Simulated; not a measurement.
# Mo2N: altered inputs and their outcomes

This session on Mo2N sets out to alter the input in ways that users do by mistake, and trace each outcome to its cause.

Method: DFT r2SCAN, scalar-relativistic, plane waves, PAW.

2 further runs of the same task are left out: 1 that didn't finish, 1 set aside as unsound or not needed. Runs told in other sessions of the task aren't counted.

## 1. The structure to begin with

Symmetry: R-3m, No. 166, trigonal system. Conventional cell: a = 2.882 Å, b = 2.882 Å, c = 15.006 Å, α = 90.00°, β = 90.00°, γ = 120.00°. Mo (site symmetry 3m) has 3 N at 2.15 Å in its first shell of neighbours. Around N (site symmetry -3m) lie 6 Mo at 2.15 Å.

Structure file:

```xyz
3
Lattice="1.4408 0.8318 5.0021 -1.4408 0.8318 5.0021 0.0000 -1.6637 5.0021" Properties=species:S:1:pos:R:3 pbc="T T T"
Mo    0.0000    0.0000    3.6449
Mo    0.0000    0.0000   11.3614
N     0.0000    0.0000    0.0000
```

Source of the structure: the Materials Project (structure only). It is taken as it stands there.

## 2. The base run, which the others are set against

input.yaml reads:

```yaml
crystal:
  lattice:
    - [1.4407811828, 0.8318354038, 5.0020960731]
    - [-1.4407811828, 0.8318354038, 5.0020960731]
    - [0.0, -1.6636708075, 5.0020960731]
  atoms:
    - { symbol: Mo, position: [0.24289148, 0.24289148, 0.24289148] }
    - { symbol: Mo, position: [0.75710852, 0.75710852, 0.75710852] }
    - { symbol: "N", position: [0.0, 0.0, 0.0] }
basis:
  ecutwfc: 500
kpoints:
  mp_grid: { grid: [18, 18, 18] }
hamiltonian:
  xc: r2scan
scf:
  occupations: { method: gaussian, width: 0.1 }
output:
  forces: true
  stress: true
  eigenvalues: true
  populations: true
```

It was run beforehand and gave: -3440.3057 eV/atom at zero smearing, pressure -0.94 GPa, largest force 0.013 eV/Å, no gap on the mesh, in 7 SCF cycles and 36 s.


## 3. Trial 1

input.yaml: that of step 2 with these lines changed.

```diff
@@ -12,3 +12,3 @@
 kpoints:
-  mp_grid: { grid: [18, 18, 18] }
+  mp_grid: { grid: [1, 1, 1] }
 hamiltonian:
@@ -21,2 +21 @@
   eigenvalues: true
-  populations: true
```

The run is started by

```
$ dft run input.yaml --threads 1 --pin off --max-ram 2560MiB --backend cpu --events-out ev --progress --plain --runs-dir out
```

Log, cut to the lines that bear on the results:

```text
Warning: RAYON_NUM_THREADS=1 ignored (pool sized by the plan → 1); use --threads N
[...]
Pseudopotentials: kind: paw
Pseudopotential: Mo, paw, valence charge 14, recommended cutoff 500 eV (meta_gga), Mo.paw
Pseudopotential: N, paw, valence charge 5, recommended cutoff 500 eV (meta_gga), N.paw
Functional definition: r2SCAN
[...]
Crystal: 3 atoms, lattice volume = 35.970 Å³
Basis set: ecut = 500 eV, 895 PW (Γ), FFT grids on a1−a3, a2−a3, a3, exchange–correlation on 96×96×160 points (64 copies of the dense FFT grid, shifted against one another)
Bands: 21, of which v1, the nominal top of the filled ones, is band 17 counted from 1 (16 counted from 0)
Symmetry: 12 space group operations
Space group: R-3m (ITA 166), of the structure as read, at distance tolerance 3.3e-5 Å
k-points: 1
[...]
SCF iter   1: F=—  HF=-10314.733393 eV  |F-HF|=—  |Δ(HF+E_count)|=         —  Δρ=8.52e-2  dr2=1.56e0  dr2_τ=2.66e-1  ethr=1.77e-3  ⟨swp⟩=6.0  Hψ=87  notcnv=0
[...]
SCF iter   9: F=-10315.324439 eV  HF=-10315.324439 eV  |F-HF|=2.68e-9  |Δ(HF+E_count)|=   1.56e-7  Δρ=4.54e-6  dr2=5.70e-9  dr2_τ=1.31e-9  ethr=3.03e-10  ⟨swp⟩=5.0  Hψ=90  notcnv=0
[...]
SCF converged after 9 iterations
Free energy (F): -10315.324439 eV
[...]
E sigma→0 (E₀):  -10315.296229 eV
Entropy (-TS):   -0.056419 eV (-18.806 meV/atom)
Fermi energy:    20.452762 eV
[...]
--- Forces (eV/Å), atoms counted from 1 ---
  atom   1  Mo    -0.00000000     0.00000000     8.73050454
  atom   2  Mo    -0.00000000    -0.00000000    -8.73050454
  atom   3  N      0.00000000     0.00000000     0.00000000
[...]
--- Stress (GPa, compression-positive) ---
      102.768618       0.000000       0.000000
        0.000000     102.768618      -0.000000
       -0.000000      -0.000000     -10.280691
  P = ⅓ Tr σ = 65.0855 GPa (650.855 kbar)
--- Band table (eV) ---
  k-point 0: bands = ["-42.1111", "-41.9524", "-16.2041", "-15.1554", "-14.9186", "-14.9186", "-14.8048", "-14.8048", "2.9412", "13.0131", "15.5117", "15.5117", "16.5535", "18.8049", "19.4860", "19.4860", "20.4528", "21.8603", "21.8603", "21.9744", "21.9744"]
```

Run time: 1.9 s. Hardware: 1 thread of Intel Xeon Platinum 8488C (Sapphire Rapids), shared host; peak memory 0.42 GiB.

What went wrong: The run ends without an error, yet its numbers are not those of the crystal and state that were meant. The fault is one k-point for a metal. One point can't sample a Fermi surface. It gives an energy at zero smearing 1.87 eV per atom above the sound run's, a pressure of 65.1 GPa against -0.9 and a largest force of 8.73 eV/Å against 0.01. The cure is a converged mesh.

## 4. Trial 2: the input is changed

input.yaml: that of step 2 with these lines changed.

```diff
@@ -17,2 +17,3 @@
   occupations: { method: gaussian, width: 0.1 }
+  max_iter: 1
 output:
@@ -21,2 +22 @@
   eigenvalues: true
-  populations: true
```

The run is started by

```
$ dft run input.yaml --threads 1 --pin off --max-ram 2560MiB --backend cpu --events-out ev --progress --plain --runs-dir out
```

Log:

```text
Warning: RAYON_NUM_THREADS=1 ignored (pool sized by the plan → 1); use --threads N
basis.fft_grid_basis auto: the FFT boxes are laid along the combinations [[1, 0, -1], [0, 1, -1], [0, 0, 1]] of the cell's own vectors, 2.882, 2.882 and 5.272 Å long. The dense box has 24×24×40 points. Along the cell's own vectors, as sized, it would have 40×40×40, 2.78 times as many. Of the 12 symmetry operations that the crystal satisfies within crystal.symmetry.tolerance (time reversal apart; of a slab, those that keep its plane) the dense box along the cell's own vectors carries 12, and the one as laid loses 8 of those. basis.fft_grid_basis: typed keeps the cell's own vectors: state it where this run's energies or levels are differenced outside the engine with another run's, or held beside a run that keeps those vectors.
Engine: dft, x86_64-unknown-linux-gnu
Pseudopotentials: kind: paw
Pseudopotential: Mo, paw, valence charge 14, recommended cutoff 500 eV (meta_gga), Mo.paw
Pseudopotential: N, paw, valence charge 5, recommended cutoff 500 eV (meta_gga), N.paw
Functional definition: r2SCAN
  parameter k0 = 0.174
  parameter k1 = 0.065
  parameter a1 = 4.9479
  exchange = r2scan_x(k0 = k0, k1 = k1, a1 = a1)
  correlation = r2scan_c
Crystal: 3 atoms, lattice volume = 35.970 Å³
Basis set: ecut = 500 eV, 895 PW (Γ), FFT grids on a1−a3, a2−a3, a3, exchange–correlation on 96×96×160 points (64 copies of the dense FFT grid, shifted against one another)
Bands: 21, of which v1, the nominal top of the filled ones, is band 17 counted from 1 (16 counted from 0)
Symmetry: 12 space group operations
Space group: R-3m (ITA 166), of the structure as read, at distance tolerance 3.3e-5 Å
k-points: 580 of 5832
Non-local potential: Mo, projectors of the file, l = 0: 3, l = 1: 2, l = 2: 2, l = 3: 1
Non-local potential: N, projectors of the file, l = 0: 2, l = 1: 2, l = 2: 1
PAW form: soft (Blöchl's): semilocal exchange-correlation on the pseudo side does not see the compensation charge
PAW frozen core: Mo, regenerated for the run's functional (the file was generated under x = pbe(κ = 0.804, μ = 0.2195149727645171), c = pbe(β = 0.06672455060314922))
PAW frozen core: N, regenerated for the run's functional (the file was generated under x = pbe(κ = 0.804, μ = 0.2195149727645171), c = pbe(β = 0.06672455060314922))
PAW one-centre angular grid: Mo, 590 points (default); XC on 160 Gauss nodes
PAW one-centre angular grid: N, 302 points (default); XC on 160 Gauss nodes
Initial density: superposition of atomic densities (neutral atoms: chi_scale 0, normalization atom), corrected by the library's trained network
Initial wavefunctions: pseudopotential atomic-orbital guess
Functional: x = r2scan, c = r2scan; τ floored in thin density (d = 2e-4 eV/Å³)
SCF iter   1: F=—  HF=-10320.850511 eV  |F-HF|=—  |Δ(HF+E_count)|=         —  Δρ=1.39e-2  dr2=4.70e-2  dr2_τ=1.20e-1  ethr=1.77e-3  ⟨swp⟩=4.2  Hψ=114601  notcnv=0
preconditioner: auto → Kerker (q_TF=auto, 2.689 Å⁻¹)  [metal: Δε(μ)=0.002 eV  Ē_g=7.761 eV  σ=0.100 eV  W_gap=0.01  n_scr=16 (ndim 8)  ℏωp=25.5 eV  f_vac=0.000  D(μ)=1.73/eV (n_scr^D=16)]
Error: did not converge after 1 iterations: tau_residual = 1.20e-1 (threshold 1.00e-7), under the density mixer `msr1`, which `scf.mixing.algorithm: auto` chose by the deck's other keys (type `scf.mixing.algorithm: msr1` to keep it); raise `scf.max_iter`, which need not help a stalled SCF, or adjust the mixing (`scf.mixing`) or, under a smearing, its width (`scf.occupations.width`, in either direction: another width is another result); this SCF holds its density and magnetisation to the symmetry operations that it keeps, and cannot end on a state that breaks one of them: if the state sought breaks one, re-run with `crystal.symmetry.detect: false`, without `crystal.symmetry.time_reversal: true`, on a non-collinear deck whose state breaks time reversal, with `crystal.symmetry.time_reversal: false` beside it (there exact exchange or a DFT+U term alone can polarise the run; a magnetic state wants starting moments), where the deck allows it (that run may end on another state, and need not converge either); this run sums exchange and correlation on more points than the dense box has (`basis.xc_grid`), where a deck that converges on the dense box may not converge: try another level (where the key is left out runs that use forces, runs that use the stress, dielectric runs by a finite field, finite-displacement phonons, runs of phonons.displacement_patterns under a GGA or a meta-GGA, phonons by method: dfpt, dielectric runs by the response, runs on support functions, runs on PAW files under a meta-GGA or a hybrid on one, runs at kind: all_electron or under a hybrid on a GGA, runs under a text's formulas of a gradient, and runs on PAW files that evaluate rPW86 or Becke's exchange or LYP's correlation can take a finer level, which can go by the root key accuracy; a number is taken as typed), or, where it is served, `1`, the dense box, on which forces and the stress change with where the atoms sit on the grid; a lower level also moves a field's Born charges, by the response (dielectric, § Limitations, in the input reference) or by a finite field; under a meta-GGA, try another mixer (`scf.mixing.algorithm: anderson` or `broyden`); mind that the stability of the state on which such a run converges can go unchecked at the default of `scf.lower_state_search`; see `basis.xc_grid`, Limitations — the other mixer that `auto` picks from is left to try (`scf.mixing.algorithm: broyden`); it can need more iterations, either can converge an SCF that the other leaves open, and the two can end on different states; the input reference at `scf.mixing.algorithm` says more, and from which start to try it
```

Wall time 11 s (1 thread of Intel Xeon Platinum 8488C (Sapphire Rapids), shared host); peak memory 0.76 GiB.

Cause: The run did not converge. The fault is too few SCF iterations allowed. The limit came before the density residual met its threshold. The cure is a higher limit, or the default one.

## 5. Trial 3

input.yaml: that of step 2 with these lines changed.

```diff
@@ -13,2 +13,3 @@
   mp_grid: { grid: [18, 18, 18] }
+  mesh: [4, 4, 4]
 hamiltonian:
@@ -21,2 +22 @@
   eigenvalues: true
-  populations: true
```

The run is started by

```
$ dft run input.yaml --threads 1 --pin off --max-ram 2560MiB --backend cpu --events-out ev --progress --plain --runs-dir out
```

Log:

```text
Error: YAML parse error: error: line 14 column 3: unknown field `mesh`, expected one of mp_grid, list, band_path, initial_grid, further_shifts
  --> <input>:14:3
   |
12 | kpoints:
13 |   mp_grid: { grid: [18, 18, 18] }
14 |   mesh: [4, 4, 4]
   |   ^ unknown field `mesh`, expected one of mp_grid, list, band_path, initial_grid, further_shifts
15 | hamiltonian:
16 |   xc: r2scan
   |
```

Wall time 0.02 s (1 thread of Intel Xeon Platinum 8488C (Sapphire Rapids), shared host); peak memory 0.03 GiB.

Cause: The input was turned down. The fault is a key that the program doesn't know. The parser takes only the keys that it knows. The cure is the key removed, its setting being given under the right name.

## 6. Trial 4: the input is changed

input.yaml: that of step 2 with these lines changed.

```diff
@@ -17,2 +17,3 @@
   occupations: { method: gaussian, width: 0.1 }
+  n_extra_bands: 0
 output:
@@ -21,2 +22 @@
   eigenvalues: true
-  populations: true
```

The run is started by

```
$ dft run input.yaml --threads 1 --pin off --max-ram 2560MiB --backend cpu --events-out ev --progress --plain --runs-dir out
```

Log:

```text
Error: inconsistent input (scf.n_extra_bands, scf.occupations.method): n_bands = 17 leaves no empty band above the 17 bands per channel that the deck's 33 electrons occupy, and the occupations search for the Fermi level (a smearing at a finite width, or tetrahedra): a level found among occupied bands alone can fill a metal as an insulator; raise scf.n_extra_bands until at least 18 bands are solved (omitted, it auto-derives to 21) (see scf.n_extra_bands in the input reference)
```

Wall time 0.16 s (1 thread of Intel Xeon Platinum 8488C (Sapphire Rapids), shared host); peak memory 0.096 GiB.

What went wrong: The program refused the input before any cycle. The fault is no empty bands beside a smearing. A smearing spreads electrons over states above the Fermi level, and these must be among the bands solved. The cure is more bands, as the default count gives.

## 7. Trial 5

input.yaml: that of step 2 with these lines changed.

```diff
@@ -8,3 +8,3 @@
     - { symbol: Mo, position: [0.75710852, 0.75710852, 0.75710852] }
-    - { symbol: "N", position: [0.0, 0.0, 0.0] }
+    - { symbol: "N", position: [0.0, 0.0, 0.0], spin: 2.0 }
 basis:
@@ -22 +22,3 @@
   populations: true
+magnetization:
+  spin_polarized: false
```

The run is started by

```
$ dft run input.yaml --threads 1 --pin off --max-ram 2560MiB --backend cpu --events-out ev --progress --plain --runs-dir out
```

Log:

```text
Error: inconsistent input (magnetization.spin_polarized): false but per-atom `spin:`, `per_species`, `initial_magnetization`, `magnetic_field`, or `spin_locking` is set
```

Run time: 0.03 s. Hardware: 1 thread of Intel Xeon Platinum 8488C (Sapphire Rapids), shared host; peak memory 0.042 GiB.

What went wrong: The input was turned down. The fault is starting moments without spin polarisation. Moments need two spin channels. 

## 8. Trial 6: an altered input

input.yaml: that of step 2 with these lines changed.

```diff
@@ -10,3 +10,3 @@
 basis:
-  ecutwfc: 500
+  ecutwfc: 90
 kpoints:
@@ -17,2 +17,3 @@
   occupations: { method: gaussian, width: 0.1 }
+  max_iter: 68
 output:
@@ -21,2 +22 @@
   eigenvalues: true
-  populations: true
```

The run is started by

```
$ dft run input.yaml --threads 1 --pin off --max-ram 2560MiB --backend cpu --events-out ev --progress --plain --runs-dir out
```

Log, cut to the lines that bear on the results:

```text
Warning: basis.ecutwfc = 90 eV is below the records' recommended 500 eV, and the density's cutoff is lower with it unless basis.ecutrho_ratio is high enough to keep the records' density cutoff: compare with a run at a higher cutoff
Warning: RAYON_NUM_THREADS=1 ignored (pool sized by the plan → 1); use --threads N
[...]
Pseudopotentials: kind: paw
Pseudopotential: Mo, paw, valence charge 14, recommended cutoff 500 eV (meta_gga), Mo.paw
Pseudopotential: N, paw, valence charge 5, recommended cutoff 500 eV (meta_gga), N.paw
Functional definition: r2SCAN
[...]
Crystal: 3 atoms, lattice volume = 35.970 Å³
Basis set: ecut = 90 eV, 61 PW (Γ), FFT grids on a1−a3, a2−a3, a3, exchange–correlation on 60×60×72 points (64 copies of the dense FFT grid, shifted against one another)
Bands: 21, of which v1, the nominal top of the filled ones, is band 17 counted from 1 (16 counted from 0)
Symmetry: 12 space group operations
Space group: R-3m (ITA 166), of the structure as read, at distance tolerance 3.3e-5 Å
k-points: 580 of 5832
[...]
SCF iter   1: F=—  HF=-10132.339484 eV  |F-HF|=—  |Δ(HF+E_count)|=         —  Δρ=5.84e-1  dr2=9.63e1  dr2_τ=2.29e1  ethr=1.77e-3  ⟨swp⟩=1.0  Hψ=40458  notcnv=0
[...]
SCF iter   8: F=-10070.112282 eV  HF=-10070.112282 eV  |F-HF|=2.17e-8  |Δ(HF+E_count)|=   4.64e-8  Δρ=1.04e-5  dr2=6.20e-8  dr2_τ=9.23e-10  ethr=3.03e-10  ⟨swp⟩=6.6  Hψ=52728  notcnv=0
[...]
SCF converged after 8 iterations
Free energy (F): -10070.112282 eV
[...]
E sigma→0 (E₀):  -10070.108234 eV
Entropy (-TS):   -0.008097 eV (-2.699 meV/atom)
Fermi energy:    26.104709 eV
[...]
--- Forces (eV/Å), atoms counted from 1 ---
  atom   1  Mo     0.00000000     0.00000000    10.81229685
  atom   2  Mo     0.00000000    -0.00000000   -10.81229685
  atom   3  N     -0.00000000     0.00000000    -0.00000000
[...]
--- Stress (GPa, compression-positive) ---
       88.215984       0.000000       0.000000
        0.000000      88.215984      -0.000000
       -0.000000      -0.000000      23.232575
  P = ⅓ Tr σ = 66.5548 GPa (665.548 kbar)
--- Band table (eV; the first three rows and the last of 580) ---
[... band rows left out ...]
[...]
```

Run time: 7.6 s. Hardware: 1 thread of Intel Xeon Platinum 8488C (Sapphire Rapids), shared host; peak memory 0.44 GiB.

Cause: The run ends without an error, yet its numbers are not those of the crystal and state that were meant. The fault is a cutoff far under the potentials' need. The plane waves can't represent the pseudo-wavefunctions. It gives an energy at zero smearing 83.60 eV per atom above the sound run's, a pressure of 66.6 GPa against -0.9 and a largest force of 10.81 eV/Å against 0.01. The cure is the recommended cutoff.

## 9. Results

| quantity | value |
| --- | --- |
| trial 1 | one k-point for a metal: converged, wrong result |
| trial 2 | too few SCF iterations allowed: not converged |
| trial 3 | a key that the program doesn't know: refused |
| trial 4 | no empty bands beside a smearing: refused |
| trial 5 | starting moments without spin polarisation: refused |
| trial 6 | a cutoff far under the potentials' need: converged, wrong result |

What this shows: Of the 6 altered inputs in this session: 3 refused, 1 not converged or ended by an error and 2 finished with a wrong result. Those that finish are the dangerous kind: their numbers look like results, and only the log's warnings or a comparison with a sound run give them away. The final runs have no spin polarisation, so a magnetic state may lie lower.
